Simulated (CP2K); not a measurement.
Something may be wrong with this CP2K 2026.2 calculation of CaC2.

Contents of cac2_scf.inp:

```
&GLOBAL
  PROJECT cac2_scf
  RUN_TYPE ENERGY_FORCE
  PRINT_LEVEL LOW
&END GLOBAL
&FORCE_EVAL
  METHOD QS
  STRESS_TENSOR ANALYTICAL
  &DFT
    BASIS_SET_FILE_NAME BASIS_MOLOPT
    POTENTIAL_FILE_NAME GTH_POTENTIALS
    PLUS_U_METHOD MULLIKEN
    &MGRID
      CUTOFF 450
      REL_CUTOFF 60
      NGRIDS 5
    &END MGRID
    &QS
      METHOD GPW
      EPS_DEFAULT 1.0E-9
    &END QS
    &KPOINTS
      SCHEME MONKHORST-PACK 10 10 10
      GAMMA_CENTERED T
      SYMMETRY T
      SYMMETRY_BACKEND SPGLIB
    &END KPOINTS
    &SCF
      SCF_GUESS ATOMIC
      EPS_SCF 1.0E-6
      MAX_SCF 60
      ADDED_MOS 4
      CHOLESKY OFF
      EPS_EIGVAL 1.0E-7
      &DIAGONALIZATION ON
        ALGORITHM STANDARD
      &END DIAGONALIZATION
      &MIXING ON
        METHOD BROYDEN_MIXING
        ALPHA 0.4
        BETA 1.5
        NBUFFER 8
      &END MIXING
      &SMEAR ON
        METHOD FERMI_DIRAC
        ELECTRONIC_TEMPERATURE [K] 580.226
      &END SMEAR
    &END SCF
    &XC
      &XC_FUNCTIONAL
        &GGA_X_PBE_SOL
        &END GGA_X_PBE_SOL
        &GGA_C_PBE_SOL
        &END GGA_C_PBE_SOL
      &END XC_FUNCTIONAL
    &END XC
    &PRINT
      &KPOINTS ON
      &END KPOINTS
      &MULLIKEN ON
      &END MULLIKEN
      &MO ON
        ENERGIES T
        OCCUPATION_NUMBERS T
        &EACH
          QS_SCF 0
        &END EACH
        ADD_LAST NUMERIC
      &END MO
      &LOWDIN ON
      &END LOWDIN
      &HIRSHFELD ON
        SHAPE_FUNCTION DENSITY
      &END HIRSHFELD
    &END PRINT
  &END DFT
  &SUBSYS
    &CELL
      ABC 4.2114770037 4.2114770037 4.2114770038
      ALPHA_BETA_GAMMA 125.3171103507 125.3171103500 81.0134475243
      PERIODIC XYZ
    &END CELL
    &COORD
      Ca  0.0000000000 0.0000000000 0.0000000000
      C   1.9579893658 1.6726783223 0.0000000000
      C   2.9113314926 2.4871029238 0.0000000000
    &END COORD
    &KIND Ca
      BASIS_SET SZV-MOLOPT-SR-GTH-q10
      POTENTIAL GTH-PBE-q10
      &DFT_PLUS_U
        L 3
        U_MINUS_J [eV] 5
      &END DFT_PLUS_U
    &END KIND
    &KIND C
      BASIS_SET SZV-MOLOPT-SR-GTH-q4
      POTENTIAL GTH-PBE-q4
    &END KIND
    &PRINT
      &ATOMIC_COORDINATES ON
      &END ATOMIC_COORDINATES
      &CELL ON
      &END CELL
    &END PRINT
  &END SUBSYS
  &PRINT
    &FORCES ON
    &END FORCES
    &STRESS_TENSOR ON
    &END STRESS_TENSOR
  &END PRINT
&END FORCE_EVAL
```

Potentials or basis: GTH_POTENTIALS Ca GTH-PBE-q10, C GTH-PBE-q4; SZV-MOLOPT-SR-GTH basis.

Command:

```sh
$ OMP_NUM_THREADS=1 cp2k.psmp -i cac2_scf.inp -o cac2_scf.out
```

cac2_scf.out:

```text

 CP2K| version string:                                       CP2K version 2026.2
 CP2K| Input file name                                              cac2_scf.inp

 GLOBAL| Force Environment number                                              1
 GLOBAL| Basis set file name                                        BASIS_MOLOPT
 GLOBAL| Potential file name                                      GTH_POTENTIALS
 GLOBAL| MM Potential file name                                     MM_POTENTIAL
 GLOBAL| Coordinate file name                                      __STD_INPUT__
 GLOBAL| Method name                                                        CP2K
 GLOBAL| Project name                                                   cac2_scf
 GLOBAL| Run type                                                   ENERGY_FORCE
 GLOBAL| FFT library                                                       FFTW3
 GLOBAL| Diagonalization library                                       ScaLAPACK
 GLOBAL| Cholesky decomposition library                                ScaLAPACK
 GLOBAL| DGEMM library                                                      BLAS
 GLOBAL| Direct generalized diagonalization requested                          F
 GLOBAL| Matrix multiplication library                                 ScaLAPACK
[... 265 lines left out ...]
 # Total charge                             18.000000                 -0.000000

 ENERGY| Total FORCE_EVAL ( QS ) energy [hartree]            -47.655736862619065

 FORCES| Atomic forces [hartree/bohr]
 FORCES|   Atom     x               y               z               |f|
 FORCES|      1 -7.13876568E-08 -6.07831139E-08  2.48700128E-10   9.37595133E-08
 FORCES|      2  1.71765261E-02  1.46736258E-02  5.95037606E-09   2.25908907E-02
 FORCES|      3 -1.71764543E-02 -1.46735647E-02 -6.19910468E-09   2.25907965E-02
 FORCES| Sum     3.89286298E-10  3.32597908E-10 -2.84913936E-14
 FORCES| Total atomic force                                       5.12020693E-10

 STRESS| Analytical stress tensor [bar]
 STRESS|                        x                   y                   z
 STRESS|      x       -5.41379933095E+03  -6.31518614976E+04  -1.11496574318E-01
 STRESS|      y       -6.31518614976E+04   1.45601705086E+04  -9.51595414927E-02
 STRESS|      z       -1.11496574318E-01  -9.51595414927E-02   6.85095183503E+04
 STRESS| 1/3 Trace                                             2.58852965093E+04
 STRESS| Determinant                                          -2.78627077435E+14

[... 1 line left out ...]
 STRESS|                        1                   2                   3
[... 1 line left out ...]
 STRESS|      x           0.760329274370      0.000132269473     -0.649537818022
 STRESS|      y           0.649537831488     -0.000156595460      0.760329258245
 STRESS|      z           0.000001146324      0.999999978991      0.000204978139
```

Task: Diagnose the run.

Result: The run converged. The input holds a flaw that was put in on purpose: a Hubbard U on a shell that makes no sense for the element (hubbard = {"Ca": {"shell": "f", "U": 5}}; u_method = MULLIKEN). 

The PBEsol+U single point behind this (3 atoms in its input) needed 14 s on one thread of Arm Neoverse V1. The host was shared, so the time is rough.
